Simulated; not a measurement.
# MgSiH2O4: one candidate structure, part 2 of 3

Aim: relax MgSiH2O4 from this start, structure listed in a database for this formula (Pm, No. 6), and see where it ends.

DFT PBE, scalar-relativistic, plane waves, PAW. Earlier steps stand in the parts before.

## Step 3: Full relaxation

Contents of input.yaml:

```yaml
crystal:
  lattice:
    - [4.335054, 0.0, 0.0]
    - [0.0, 2.859608, 0.0]
    - [-0.279885, 0.0, 4.792977]
  atoms:
    - { symbol: Mg, position: [0.500358, 0.5, 0.475387] }
    - { symbol: Si, position: [0.000984, 0.0, 0.002469] }
    - { symbol: H, position: [0.978517, 0.0, 0.516908] }
    - { symbol: H, position: [0.465354, 0.5, 0.971458] }
    - { symbol: O, position: [0.223706, 0.0, 0.309092] }
    - { symbol: O, position: [0.248094, 0.5, 0.859423] }
    - { symbol: O, position: [0.802593, 0.0, 0.658646] }
    - { symbol: O, position: [0.771894, 0.5, 0.106416] }
basis:
  ecutwfc: 420
kpoints:
  mp_grid: { grid: [6, 8, 6] }
hamiltonian:
  xc: pbe
scf:
  occupations: { method: gaussian, width: 0.02 }
output:
  forces: true
  stress: true
  eigenvalues: true
relax:
  adjacent_minimum: "off"
  f_tol: 0.01
  max_steps: 80
  cell: { stress_tol: 0.05 }
```

Command:

```console
dft run input.yaml --threads 1 --pin off --max-ram 2560MiB --backend cpu --events-out ev --progress --plain --runs-dir out
```

What it wrote:

```text
Warning: RAYON_NUM_THREADS=1 ignored (pool sized by the plan → 1); use --threads N
Engine: dft, aarch64-unknown-linux-gnu
Pseudopotentials: kind: paw
Pseudopotential: Mg, paw, valence charge 10, recommended cutoff 420 eV (normal), Mg.paw
Pseudopotential: Si, paw, valence charge 4, recommended cutoff 420 eV (normal), Si.paw
Pseudopotential: H, paw, valence charge 1, recommended cutoff 420 eV (normal), H.paw
Pseudopotential: O, paw, valence charge 6, recommended cutoff 420 eV (normal), O.paw
Functional definition: PBE
  parameter kappa = 0.804
  parameter beta = 0.06672455060314922
  exchange = pbe_x(kappa = kappa, mu = beta*pi^2/3)
  correlation = pbe_c(beta = beta)
Crystal: 8 atoms, lattice volume = 59.416 Å³
Basis set: ecut = 420 eV, 1167 PW (Γ), exchange–correlation on 60×40×72 points (8 copies of the dense FFT grid, shifted against one another)
Bands: 28, of which v1, the nominal top of the filled ones, is band 20 counted from 1 (19 counted from 0)
Symmetry: 2 space group operations
Space group: Pm (ITA 6), of the structure as read, at distance tolerance 3.9e-5 Å
k-points: 100 of 288 (time reversal used)
Non-local potential: Mg, projectors of the file, l = 0: 3, l = 1: 2, l = 2: 1
Non-local potential: Si, projectors of the file, l = 0: 2, l = 1: 2, l = 2: 2
Non-local potential: H, projectors of the file, l = 0: 2, l = 1: 1
Non-local potential: O, projectors of the file, l = 0: 2, l = 1: 2, l = 2: 1
PAW form: soft (Blöchl's): semilocal exchange-correlation on the pseudo side does not see the compensation charge
PAW one-centre angular grid: Mg, 110 points (default); XC on 64 Gauss nodes
PAW one-centre angular grid: Si, 110 points (default); XC on 64 Gauss nodes
PAW one-centre angular grid: H, 110 points (default); XC on 64 Gauss nodes
PAW one-centre angular grid: O, 110 points (default); XC on 64 Gauss nodes
Initial density: superposition of atomic densities (neutral atoms: chi_scale 0, normalization atom), corrected by the library's trained network
Initial wavefunctions: pseudopotential atomic-orbital guess
Functional: x = pbe(κ = 0.804, μ = 0.2195149727645171), c = pbe(β = 0.06672455060314922)
SCF iter   1: F=—  HF=-4867.237537 eV  |F-HF|=—  |Δ(HF+E_count)|=         —  Δρ=2.92e-3  dr2=3.74e-3  ethr=1.77e-3  ⟨swp⟩=6.0  Hψ=13927  notcnv=0
preconditioner: auto → none  [insulator: Δε(μ)=4.831 eV  Ē_g=17.923 eV  σ=0.020 eV  W_gap=1.00  n_scr=10 (ndim 8)  ℏωp=27.3 eV  f_vac=0.002  D(μ)=0.00/eV (n_scr^D=0)  ε∞_Penn≈3.3]
SCF iter   2: F=—  HF=-4867.237241 eV  |F-HF|=—  |Δ(HF+E_count)|=   2.96e-4  Δρ=1.16e-3  dr2=3.24e-4  ethr=9.35e-6  ⟨swp⟩=2.2  Hψ=5445  notcnv=0  defer=299
SCF iter   3: F=—  HF=-4867.237569 eV  |F-HF|=—  |Δ(HF+E_count)|=   3.29e-4  Δρ=4.30e-4  dr2=3.82e-5  ethr=8.10e-7  ⟨swp⟩=2.0  Hψ=3884  notcnv=0  defer=299
SCF iter   4: F=—  HF=-4867.237533 eV  |F-HF|=—  |Δ(HF+E_count)|=   3.66e-5  Δρ=5.24e-5  dr2=5.09e-7  ethr=9.56e-8  ⟨swp⟩=2.0  Hψ=3909  notcnv=0  defer=299
iter 5 did not close the SCF: its close was put off for the readings that it lacked (scf_convergence_deferred on its scf_iter line)
SCF iter   5: F=-4867.237534 eV  HF=-4867.237534 eV  |F-HF|=1.38e-8  |Δ(HF+E_count)|=   1.25e-6  Δρ=9.38e-6  dr2=2.34e-8  ethr=1.27e-9  ⟨swp⟩=2.2  Hψ=4303  notcnv=0  defer=299
SCF iter   6: F=-4867.237534 eV  HF=-4867.237534 eV  |F-HF|=1.18e-11  |Δ(HF+E_count)|=   2.24e-8  Δρ=1.86e-6  dr2=1.08e-9  ethr=5.84e-11  ⟨swp⟩=6.8  Hψ=12462  notcnv=0
SCF 1 converged in 6 iterations: F = -4867.237534 eV  dr2 = 1.08e-9
relax step   1: F+E_penalty+E_count = -4867.23753411 eV  Δ(F+E_penalty+E_count) = +0.000e0 eV  max|allowed force component| = 1.776e-1 eV/Å  Δτ_max = 0.0000 Å  P = -0.122 GPa  Ω = 59.416 Å³  (6 SCF iters, dr2 threshold 1.00e-7 eV, accepted)
Crystal: 8 atoms, lattice volume = 59.423 Å³
Basis set: ecut = 420 eV, 1169 PW (Γ), exchange–correlation on 60×40×72 points (8 copies of the dense FFT grid, shifted against one another)
Initial density: handed on by an earlier stage of this run
Initial wavefunctions: those handed on with the density
iter 1 solved again at ethr=5.46e-7 eV; its pass at ethr=3.10e-3 eV (dr2=2.18e-4 eV) is discarded
SCF iter   1: F=—  HF=-4867.239339 eV  |F-HF|=—  |Δ(HF+E_count)|=         —  Δρ=8.15e-4  dr2=2.14e-4  ethr=5.46e-7  ⟨swp⟩=2.9  Hψ=13200  notcnv=0
preconditioner: auto → none  [insulator: Δε(μ)=4.794 eV  Ē_g=17.923 eV  σ=0.020 eV  W_gap=1.00  n_scr=10 (ndim 8)  ℏωp=27.2 eV  f_vac=0.003  D(μ)=0.00/eV (n_scr^D=0)  ε∞_Penn≈3.3]
SCF iter   2: F=—  HF=-4867.239175 eV  |F-HF|=—  |Δ(HF+E_count)|=   1.64e-4  Δρ=3.64e-4  dr2=3.07e-5  ethr=5.35e-7  ⟨swp⟩=2.6  Hψ=4341  notcnv=0
SCF iter   3: F=—  HF=-4867.239175 eV  |F-HF|=—  |Δ(HF+E_count)|=   1.85e-7  Δρ=6.91e-5  dr2=9.74e-7  ethr=7.67e-8  ⟨swp⟩=2.3  Hψ=4604  notcnv=0
iter 4 did not close the SCF: its close was put off for the readings that it lacked (scf_convergence_deferred on its scf_iter line)
SCF iter   4: F=-4867.239175 eV  HF=-4867.239175 eV  |F-HF|=1.22e-8  |Δ(HF+E_count)|=   3.08e-7  Δρ=1.30e-5  dr2=3.54e-8  ethr=2.44e-9  ⟨swp⟩=2.0  Hψ=4067  notcnv=0
iter 5 did not close the SCF: its close was put off for the readings that it lacked (scf_convergence_deferred on its scf_iter line)
SCF iter   5: F=-4867.239175 eV  HF=-4867.239175 eV  |F-HF|=1.27e-11  |Δ(HF+E_count)|=   2.00e-8  Δρ=2.65e-6  dr2=1.90e-9  ethr=8.84e-11  ⟨swp⟩=2.0  Hψ=4090  notcnv=0
SCF iter   6: F=-4867.239175 eV  HF=-4867.239175 eV  |F-HF|=4.55e-12  |Δ(HF+E_count)|=  6.39e-10  Δρ=3.73e-7  dr2=3.89e-11  ethr=4.76e-12  ⟨swp⟩=1.6  Hψ=7607  notcnv=0
SCF 2 converged in 6 iterations: F = -4867.239175 eV  dr2 = 3.89e-11
relax step   2: F+E_penalty+E_count = -4867.23917506 eV  Δ(F+E_penalty+E_count) = -1.641e-3 eV  max|allowed force component| = 1.370e-1 eV/Å  Δτ_max = 0.0058 Å  P = -0.075 GPa  Ω = 59.423 Å³  energy of the carried Pulay correction = -3.983e-5 eV  (6 SCF iters, dr2 threshold 8.00e-7 eV, accepted)
Crystal: 8 atoms, lattice volume = 59.504 Å³
iter 1 solved again at ethr=8.14e-6 eV; its pass at ethr=3.10e-3 eV (dr2=3.25e-3 eV) is discarded
SCF iter   1: F=—  HF=-4867.243509 eV  |F-HF|=—  |Δ(HF+E_count)|=         —  Δρ=2.87e-3  dr2=3.17e-3  ethr=8.14e-6  ⟨swp⟩=3.0  Hψ=13104  notcnv=0
preconditioner: auto → none  [insulator: Δε(μ)=4.796 eV  Ē_g=17.933 eV  σ=0.020 eV  W_gap=1.00  n_scr=10 (ndim 8)  ℏωp=27.2 eV  f_vac=0.003  D(μ)=0.00/eV (n_scr^D=0)  ε∞_Penn≈3.3]
SCF iter   2: F=—  HF=-4867.242798 eV  |F-HF|=—  |Δ(HF+E_count)|=   7.12e-4  Δρ=1.31e-3  dr2=4.69e-4  ethr=7.94e-6  ⟨swp⟩=3.0  Hψ=5420  notcnv=0
SCF iter   3: F=—  HF=-4867.242642 eV  |F-HF|=—  |Δ(HF+E_count)|=   1.56e-4  Δρ=2.29e-4  dr2=1.12e-5  ethr=1.17e-6  ⟨swp⟩=2.2  Hψ=4760  notcnv=0
iter 4 did not close the SCF: its close was put off for the readings that it lacked (scf_convergence_deferred on its scf_iter line)
SCF iter   4: F=-4867.242646 eV  HF=-4867.242646 eV  |F-HF|=7.97e-8  |Δ(HF+E_count)|=   4.12e-6  Δρ=4.33e-5  dr2=4.84e-7  ethr=2.80e-8  ⟨swp⟩=2.0  Hψ=4695  notcnv=0
iter 5 did not close the SCF: its close was put off for the readings that it lacked (scf_convergence_deferred on its scf_iter line)
SCF iter   5: F=-4867.242646 eV  HF=-4867.242646 eV  |F-HF|=3.99e-9  |Δ(HF+E_count)|=   1.88e-7  Δρ=1.01e-5  dr2=3.31e-8  ethr=1.21e-9  ⟨swp⟩=2.0  Hψ=3996  notcnv=0
SCF iter   6: F=-4867.242646 eV  HF=-4867.242646 eV  |F-HF|=2.65e-10  |Δ(HF+E_count)|=   8.85e-9  Δρ=1.39e-6  dr2=4.14e-10  ethr=8.28e-11  ⟨swp⟩=2.2  Hψ=8645  notcnv=0
SCF 3 converged in 6 iterations: F = -4867.242646 eV  dr2 = 4.14e-10
relax step   3: F+E_penalty+E_count = -4867.24264638 eV  Δ(F+E_penalty+E_count) = -3.471e-3 eV  max|allowed force component| = 2.054e-1 eV/Å  Δτ_max = 0.0230 Å  P = +0.235 GPa  Ω = 59.504 Å³  energy of the carried Pulay correction = -5.013e-4 eV  (6 SCF iters, dr2 threshold 8.00e-7 eV, accepted)
[... from here on, the SCF cycles and remarks between the steps are left out ...]
relax step   4: F+E_penalty+E_count = -4867.24358912 eV  Δ(F+E_penalty+E_count) = -9.427e-4 eV  max|allowed force component| = 1.178e-1 eV/Å  Δτ_max = 0.0071 Å  P = +0.280 GPa  Ω = 59.557 Å³  energy of the carried Pulay correction = -8.011e-4 eV  (6 SCF iters, dr2 threshold 8.00e-7 eV, accepted)
relax step   5: F+E_penalty+E_count = -4867.24352746 eV  Δ(F+E_penalty+E_count) = +6.167e-5 eV  max|allowed force component| = 9.038e-2 eV/Å  Δτ_max = 0.0110 Å  P = -0.123 GPa  Ω = 59.779 Å³  energy of the carried Pulay correction = -2.063e-3 eV  (6 SCF iters, dr2 threshold 8.00e-7 eV, accepted)
relax step   6: F+E_penalty+E_count = -4867.24425045 eV  Δ(F+E_penalty+E_count) = -7.230e-4 eV  max|allowed force component| = 4.217e-2 eV/Å  Δτ_max = 0.0077 Å  P = +0.230 GPa  Ω = 59.693 Å³  energy of the carried Pulay correction = -1.577e-3 eV  (6 SCF iters, dr2 threshold 5.11e-7 eV, accepted)
relax step   7: F+E_penalty+E_count = -4867.24415690 eV  Δ(F+E_penalty+E_count) = +9.355e-5 eV  max|allowed force component| = 1.382e-2 eV/Å  Δτ_max = 0.0034 Å  P = +0.050 GPa  Ω = 59.757 Å³  energy of the carried Pulay correction = -1.938e-3 eV  (6 SCF iters, dr2 threshold 5.96e-7 eV, accepted)
relax step   8: F+E_penalty+E_count = -4867.24411236 eV  Δ(F+E_penalty+E_count) = +4.454e-5 eV  max|allowed force component| = 8.054e-3 eV/Å  Δτ_max = 0.0017 Å  P = -0.018 GPa  Ω = 59.771 Å³  energy of the carried Pulay correction = -2.017e-3 eV  (6 SCF iters, dr2 threshold 3.84e-8 eV, accepted)
relax step   9: F+E_penalty+E_count = -4867.24414144 eV  Δ(F+E_penalty+E_count) = -2.908e-5 eV  max|allowed force component| = 2.747e-3 eV/Å  Δτ_max = 0.0006 Å  P = +0.014 GPa  Ω = 59.766 Å³  energy of the carried Pulay correction = -1.991e-3 eV  (6 SCF iters, dr2 threshold 7.55e-9 eV, accepted)
relax step  10: F+E_penalty+E_count = -4867.24623122 eV  Δ(F+E_penalty+E_count) = -2.090e-3 eV  max|allowed force component| = 2.960e-3 eV/Å  Δτ_max = 0.0000 Å  P = +0.085 GPa  Ω = 59.766 Å³  stress off target by 1.17e-1 GPa  SCF on the basis re-selected at this cell (its energy is not comparable with the rows above)  (8 SCF iters)
relax step  11: F+E_penalty+E_count = -4867.24600544 eV  Δ(F+E_penalty+E_count) = +2.258e-4 eV  max|allowed force component| = 5.152e-3 eV/Å  Δτ_max = 0.0010 Å  P = -0.008 GPa  Ω = 59.807 Å³  energy of the carried Pulay correction = -2.365e-4 eV  (6 SCF iters, dr2 threshold 3.41e-8 eV, accepted)
iter 1 solved again at ethr=8.63e-8 eV; its pass at ethr=3.10e-3 eV (dr2=3.45e-5 eV) is discarded
SCF iter   1: F=—  HF=-4867.246357 eV  |F-HF|=—  |Δ(HF+E_count)|=         —  Δρ=4.53e-5  dr2=3.10e-8  ethr=8.63e-8  ⟨swp⟩=3.4  Hψ=21940  notcnv=0
SCF iter   2: F=—  HF=-4867.246236 eV  |F-HF|=—  |Δ(HF+E_count)|=   1.21e-4  Δρ=2.27e-5  dr2=8.15e-9  ethr=7.75e-11  ⟨swp⟩=3.0  Hψ=5267  notcnv=0
SCF iter   3: F=—  HF=-4867.246239 eV  |F-HF|=—  |Δ(HF+E_count)|=   2.99e-6  Δρ=4.23e-6  dr2=6.77e-10  ethr=2.04e-11  ⟨swp⟩=2.0  Hψ=3976  notcnv=0
iter 4 did not close the SCF: its close was put off for the readings that it lacked (scf_convergence_deferred on its scf_iter line)
SCF iter   4: F=-4867.246239 eV  HF=-4867.246239 eV  |F-HF|=2.06e-10  |Δ(HF+E_count)|=   1.04e-7  Δρ=3.97e-7  dr2=3.48e-11  ethr=1.69e-12  ⟨swp⟩=2.0  Hψ=4025  notcnv=0
iter 5 did not close the SCF: its close was put off for the readings that it lacked (scf_convergence_deferred on its scf_iter line)
SCF iter   5: F=-4867.246239 eV  HF=-4867.246239 eV  |F-HF|=9.09e-12  |Δ(HF+E_count)|=  2.13e-10  Δρ=1.41e-7  dr2=4.68e-12  ethr=1.00e-12  ⟨swp⟩=1.0  Hψ=2800  notcnv=0
iter 6 did not close the SCF: its close was put off for the readings that it lacked (scf_convergence_deferred on its scf_iter line)
SCF iter   6: F=-4867.246239 eV  HF=-4867.246239 eV  |F-HF|=1.82e-12  |Δ(HF+E_count)|=  9.09e-12  Δρ=4.19e-8  dr2=3.73e-13  ethr=1.00e-12  ⟨swp⟩=1.0  Hψ=2800  notcnv=0
iter 7 did not close the SCF: its close was put off for the readings that it lacked (scf_convergence_deferred on its scf_iter line)
SCF iter   7: F=-4867.246239 eV  HF=-4867.246239 eV  |F-HF|=1.82e-12  |Δ(HF+E_count)|=    0.00e0  Δρ=1.16e-8  dr2=2.86e-14  ethr=1.00e-12  ⟨swp⟩=1.0  Hψ=2800  notcnv=0
SCF iter   8: F=-4867.246239 eV  HF=-4867.246239 eV  |F-HF|=0.00e0  |Δ(HF+E_count)|=    0.00e0  Δρ=2.65e-9  dr2=1.31e-15  ethr=1.00e-12  ⟨swp⟩=2.0  Hψ=7332  notcnv=0
SCF 12 converged in 8 iterations: F = -4867.246239 eV  dr2 = 1.31e-15
relax step  12: F+E_penalty+E_count = -4867.24623882 eV  Δ(F+E_penalty+E_count) = -2.334e-4 eV  max|allowed force component| = 5.167e-3 eV/Å  Δτ_max = 0.0000 Å  P = -0.005 GPa  Ω = 59.807 Å³  stress off target by 1.95e-2 GPa  SCF on the basis re-selected at this cell (its energy is not comparable with the rows above)  (8 SCF iters)
basis re-selected at this cell: Δ(F+E_penalty+E_count) = -2.334e-4 eV, ΔP = +0.003 GPa vs the last step (what re-selecting the basis moved, of the pressure what is left beyond the Pulay correction that the steps carried, after the strain that the cell walked since its last selection, with what the two solves' SCF thresholds leave and, on support functions, any second-order correction that the steps lacked; it is no measure of the basis error at this ecutwfc). This SCF's stress stands 1.95e-2 GPa from its target on what of the cell is left free (relax.cell.stress_tol is 5.00e-2 GPa) and its largest allowed force component is 5.17e-3 eV/Å (relax.f_tol is 1.00e-2 eV/Å): within both
SCF converged after 8 iterations
Free energy (F): -4867.246239 eV
Harris-Foulkes:  -4867.246239 eV  (|F-HF|=0.00e0)
Internal energy: -4867.246239 eV  (E = F + TS)
E sigma→0 (E₀):  -4867.246239 eV
Fermi energy:    9.218745 eV
--- Per-component energies (eV) ---
  E_band       = -333.405272
  E_kinetic    = 862.536144
  E_local      = -2822.187586  (includes V_loc(G=0)·N_el)
  E_nonlocal   = 311.735310
  E_hartree    = 990.635682
  E_xc         = -401.986838
  E_vxc        = -490.759503  (∫ρ·V_xc dr)
  E_paw        = -1440.023631  (= ΣΔE_a)
  E_vpaw       = -176.008919  (= ΣTr[D̂ρ^β])
  E_aug_tail   = 0.007918  (compensation charges beyond the density's cutoff)
  E_ewald      = -2367.963238
  E_smearing   = -0.000000  (= −TS)
  E_closure    = 0.000000  (closes the sum)
  Σ components = -4867.246239   (vs F -4867.246239, Δ=0.00e0)
--- Forces (eV/Å), atoms counted from 1 ---
  atom   1  Mg    -0.00257735    -0.00000000    -0.00104771
  atom   2  Si     0.00516694    -0.00000000     0.00307872
  atom   3  H      0.00326571     0.00000000    -0.00130709
  atom   4  H      0.00036073    -0.00000000     0.00103685
  atom   5  O     -0.00151092    -0.00000000    -0.00203328
  atom   6  O     -0.00244992    -0.00000000    -0.00063695
  atom   7  O     -0.00287056     0.00000000     0.00008285
  atom   8  O      0.00061538     0.00000000     0.00082674
  max |Σ_I F_I| component: 1.31e-7 eV/Å
--- Stress (GPa, compression-positive) ---
       -0.002654       0.000000      -0.011932
        0.000000      -0.000916       0.000000
       -0.011930       0.000000      -0.011121
  P = ⅓ Tr σ = -0.0049 GPa (-0.049 kbar)
--- Band table (eV; the first three rows and the last of 100) ---
  k-point 0: bands = ["-65.6930", "-32.4819", "-32.4391", "-32.4103", "-13.5318", "-11.3336", "-10.6138", "-9.6681", "-1.5189", "0.0089", "1.7169", "2.9739", "3.2620", "3.7075", "4.7608", "4.7988", "6.0508", "6.1658", "6.6812", "6.8212", "11.5992", "14.4048", "15.7877", "17.8981", "18.6039", "18.9939", "19.4644", "19.7795"]
  k-point 1: bands = ["-65.6930", "-32.4819", "-32.4391", "-32.4103", "-13.4724", "-11.4310", "-10.6658", "-9.6072", "-1.4626", "0.1462", "1.8002", "2.7449", "3.2893", "3.9904", "4.5710", "4.7892", "5.8043", "6.0057", "6.6464", "6.8287", "12.0091", "14.5527", "15.8757", "18.0186", "18.3274", "19.0884", "19.5294", "19.7416"]
  k-point 2: bands = ["-65.6930", "-32.4821", "-32.4391", "-32.4103", "-13.3335", "-11.6629", "-10.7202", "-9.5181", "-1.3516", "0.4661", "1.8556", "2.7311", "3.3472", "3.9292", "4.4861", "4.7635", "5.1249", "5.9250", "6.5634", "6.8368", "12.9055", "14.7367", "16.0613", "17.6782", "18.3816", "19.1156", "19.6640", "20.1570"]
  k-point 99: bands = ["-65.6880", "-32.5060", "-32.4763", "-32.3987", "-11.7560", "-11.4825", "-10.5785", "-9.7247", "-1.2134", "-0.0855", "0.2492", "1.3313", "2.5557", "3.7438", "3.9296", "4.5937", "5.1295", "5.3819", "6.0216", "6.1728", "14.1643", "16.6069", "16.8713", "17.1660", "18.4938", "18.7220", "19.5946", "19.9151"]
--- Relaxed structure (10 steps of the walk, 10 accepted, 2 SCFs on fresh bases) ---
  F+E_penalty+E_count = -4867.24623882 eV   max|allowed force component| = 5.167e-3 eV/Å   (the final SCF, on the basis selected at the relaxed cell)
  cell:  # Å, volume = 59.8072 Å³
    - [4.353427127267597, 0.0, -0.0018932950989697236]
    - [0.0, 2.859894290810333, 0.0]
    - [-0.2831645168385136, 0.0, 4.803782444846207]
  atoms:
    - { symbol: Mg, position: [0.5019773135348847, 0.5, 0.47188452546099463] }
    - { symbol: Si, position: [0.0017276480583040947, 0.0, 0.005626338157921789] }
    - { symbol: H, position: [0.9746116578999285, 0.0, 0.5238258260522798] }
    - { symbol: H, position: [0.4579029212617767, 0.5, 0.9672968843483654] }
    - { symbol: O, position: [0.22995214112387996, 0.0, 0.30570955339217143] }
    - { symbol: O, position: [0.2475728673687464, 0.5, 0.8558984608855936] }
    - { symbol: O, position: [0.8014182440534229, 0.0, 0.6612700745318965] }
    - { symbol: O, position: [0.7763372066990567, 0.5, 0.10828733717077553] }
```

Run time: 3.8 min. Hardware: 1 thread of Arm Neoverse V1, shared host; peak memory 0.45 GiB.

Relaxation path:

```csv
step,E - E(step 1) (eV/cell),largest force component (eV/Å),pressure (GPa),volume (Å³)
1,0.0000,0.1776,-0.12,59.42
2,-0.0016,0.1370,-0.07,59.42
3,-0.0051,0.2054,0.23,59.50
4,-0.0061,0.1178,0.28,59.56
5,-0.0060,0.0904,-0.12,59.78
6,-0.0067,0.0422,0.23,59.69
7,-0.0066,0.0138,0.05,59.76
8,-0.0066,0.0081,-0.02,59.77
9,-0.0066,0.0027,0.01,59.77
10,-0.0087,0.0030,0.09,59.77
11,-0.0085,0.0052,-0.01,59.81
12,-0.0087,0.0052,0.00,59.81
```

Step 1 is the start. Steps 10, 12 each repeat the geometry before them on a plane-wave basis chosen anew, so the energy can jump there without any move.

|  | before | after | change |
| --- | --- | --- | --- |
| a (Å) | 4.335 | 4.353 | +0.4 % |
| b (Å) | 2.860 | 2.860 | 0.0 % |
| c (Å) | 4.801 | 4.812 | +0.2 % |
| β (°) | 93.34 | 93.40 | +0.1 % |
| volume (Å³/atom) | 7.43 | 7.48 | +0.7 % |
| shortest distance (Å) | 1.051 | 1.032 | -1.8 % |
| space group (0.01 Å) | Pm | Pm | same |

Forces and stress were held to the start's 2 operations: a distortion of lower symmetry was not tested.

[end of part 2 of 3]
